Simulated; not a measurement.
# TaN+ (sextet): inputs that go wrong

2 inputs are run for TaN+ (sextet) as typed; the log has to tell whether the result can be used and what must change.

The runs use an electronic-structure code, Gaussian basis; the settings change from run to run.

19 further runs of the same task are left out: 5 for a known fault of the program, 4 that didn't finish, 10 set aside as unsound or not needed.

## Step 1: The system

The geometry is a PBE0/def2-TZVP stationary point (not a proven minimum) of the parent state, kept for this charge and spin. No spin-orbit coupling is included. Elements past krypton take def2 core potentials.

2 atoms, charge 1, spin multiplicity 6.

Atoms are counted from 1 here; the program's logs count them from 0.

Bond lengths: Ta1–N2 1.820 Å.

Coordinates:

```xyz
2

Ta    0.0000    0.0000    0.0000
N     0.0000    0.0000    1.8196
```

## Step 2: Try 1

The input, in.yaml:

```yaml
crystal:
  periodic: [false, false, false]
  atoms:
    - {symbol: Ta, position_ang: [0.000000, 0.000000, 0.000000]}
    - {symbol: N, position_ang: [0.000000, 0.000000, 1.819600]}
basis:
  gaussian: {orbitals: def2-SVP}
total_charge: 1
magnetization: {spin_polarized: false, initial_magnetization: 5}
correlation: {active_space: {ras: {orbitals: [6, 5, 34], electrons: 18, max_holes: 2, max_particles: 2}, fixed_orbitals: true}}
accuracy: high
scf: {lower_state_search: light}
output: {forces: true}
```

Launch:

```bash
> dft run in.yaml --threads 1 --pin off --events-out ev --progress --plain --max-ram 2393MiB
```

Output:

```text
Functional definition: HF
  name "HF"
  cite "Fock, Z. Phys. 61, 126 (1930) doi:10.1007/BF01340294"
  parent pbe
  exchange = exact_x
  correlation = 0
912 factors; integrals over basis functions are off by at most 3.2e-9 eV
mean field evaluation 1: about -3000.6566 eV, gradient 2.6e1 eV
mean field evaluation 2: about -3000.7812 eV, gradient 2.5e1 eV
mean field evaluation 4: about -3002.9839 eV, gradient 3.9e0 eV
mean field evaluation 8: about -3003.1014 eV, gradient 1.3e-1 eV
mean field evaluation 16: about -3003.1016 eV, gradient 2.5e-8 eV
mean field evaluation 32: about -3003.3139 eV, gradient 4.8e-4 eV
mean field evaluation 64: about -3002.4543 eV, gradient 3.5e-8 eV
mean field evaluation 96: about -3002.9552 eV, gradient 4.8e0 eV
mean field evaluation 128: about -3002.8890 eV, gradient 3.3e0 eV
mean field evaluation 160: about -3003.0463 eV, gradient 5.4e-1 eV
mean field evaluation 192: about -3001.9126 eV, gradient 2.3e0 eV
mean field evaluation 224: about -3002.8254 eV, gradient 1.5e0 eV
mean field evaluation 256: about -3003.1016 eV, gradient 6.8e-6 eV
mean field -3003.31387316 eV, -110.3697491192 hartree, gradient 1.5e-8 eV, S^2 8.750000; 17 other end points of the search recorded, 0 dependent functions left out
reference -3003.31387316 eV, -110.3697491192 hartree; 12, 7 occupied and 34, 39 virtual orbitals, 912 factors
Error: 18 electrons in 45 orbitals form no window around the highest filled level of the reference
```

Run time: 2.4 s. Hardware: 1 thread of Arm Neoverse V2, shared host.

Diagnosis: The run stopped with an error. The electron count of the restricted space is wrong. Fix: count the correlated electrons again.

## Step 3: Try 2

The input, in.yaml:

```yaml
crystal:
  periodic: [false, false, false]
  atoms:
    - {symbol: Ta, position_ang: [0.000000, 0.000000, 0.000000]}
    - {symbol: N, position_ang: [0.000000, 0.000000, 1.819600]}
basis:
  gaussian: {orbitals: def2-SVP}
total_charge: 1
magnetization: {spin_polarized: false, initial_magnetization: 5}
correlation: {active_space: {ras: {orbitals: [2, 5, 34], electrons: 6, max_holes: 2, max_particles: 2}, fixed_orbitals: true}}
```

The command is unchanged.

Output:

```text
Functional definition: HF
  name "HF"
  cite "Fock, Z. Phys. 61, 126 (1930) doi:10.1007/BF01340294"
  parent pbe
  exchange = exact_x
  correlation = 0
457 factors; integrals over basis functions are off by at most 8.5e-4 eV
mean field evaluation 1: about -3000.7585 eV, gradient 2.6e1 eV
mean field evaluation 2: about -3000.7668 eV, gradient 2.6e1 eV
mean field evaluation 4: about -3002.9907 eV, gradient 4.0e0 eV
mean field evaluation 8: about -3003.1012 eV, gradient 1.6e-1 eV
mean field evaluation 16: about -3003.1174 eV, gradient 6.9e-1 eV
mean field evaluation 32: about -3003.1009 eV, gradient 3.6e-1 eV
mean field evaluation 64: about -3003.1261 eV, gradient 1.2e0 eV
mean field evaluation 96: about -3003.2938 eV, gradient 2.0e0 eV
mean field evaluation 128: about -3002.4757 eV, gradient 1.4e-1 eV
mean field evaluation 160: about -3002.4562 eV, gradient 8.5e-2 eV
mean field evaluation 192: about -3003.0667 eV, gradient 1.5e0 eV
mean field -3003.31376740 eV, -110.3697452326 hartree, gradient 9.0e-7 eV, S^2 8.750000; 17 other end points of the search recorded, 0 dependent functions left out
reference -3003.31376740 eV, -110.3697452326 hartree; 12, 7 occupied and 34, 39 virtual orbitals, 457 factors
Error: 6 electrons in 41 orbitals form no window around the highest filled level of the reference
```

It took 1.3 s on 1 thread of Arm Neoverse V2, shared host.

**Diagnosis.** The run stopped with an error. The electron count of the restricted space is wrong. Cure: count the correlated electrons again.

## Step 4: Summary

| try | level | ended | cause | time |
| --- | --- | --- | --- | --- |
| 1 | CISD/def2-SVP | stopped by an error | the electron count of the restricted space is wrong | 2.4 s |
| 2 | CISD/def2-SVP | stopped by an error | the electron count of the restricted space is wrong | 1.3 s |

2 stopped by an error.
